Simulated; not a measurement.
# I²⁺ in [Kr] 4d10 5s2 5p3: an all-electron calculation

Wanted: eigenvalues, radial structure and energy terms of the iodine ion I2+.

Method: Dirac Kohn-Sham, LDA (Slater exchange, Perdew-Wang correlation), spin-unpolarised, spherical densities, finite nucleus; open shells fill j = l - 1/2 first. Code: a radial shooting solver on a logarithmic mesh, Libxc functionals.

**1. Starting point**

- element: iodine (Z = 53)
- charge: +2
- electrons: 51
- configuration: [Kr] 4d10 5s2 5p3
- nuclear rms radius: 4.75 fm

**2. Self-consistent calculation**

Input:

```text
Z 53
configuration [Kr] 4d10 5s2 5p3
relativity Dirac
functional lda,pw
spin unpolarised
j_filling energy
nucleus finite rms 4.75 fm
c 137.035999084
```

On the command line:

```bash
$ python run_ks.py task.json out
```

This one command runs every case of the session in turn.

What does the calculation give?

As calculated:

| quantity | value |
| --- | --- |
| total energy | -7111.89642 hartree |
| exchange-correlation share of it | 2.46 % |
| −T/E | 1.0596 |
| highest occupied level | 5p3/2, -24.154 eV |
| most extended occupied level | 5p3/2, <r> = 2.23 bohr |
| radius at density 0.001 e/bohr³ | 3.89 bohr |
| maxima of the radial density | 4 |
| ionisation energy, NIST | 29.57 (exp.) eV |

5 principal shells are occupied and 4 maxima appear in the radial density; where shells overlap, one shows as a shoulder or not at all. Relativity lifts −T/E to 1.060. Minus the highest eigenvalue, 24.154 eV, is 82 % of the tabulated ionisation energy (29.57 eV); the potential of a semilocal functional falls off too fast, so its top eigenvalue is too shallow. Spin polarisation and multiplet splitting are left out.

**Sources of the measured values.**

NIST reports: ionisation energy of I²⁺ 29.57 ± 0.025 eV.

Cost: the run behind this needed 0.16 s (wall time) on one thread (processor not recorded).
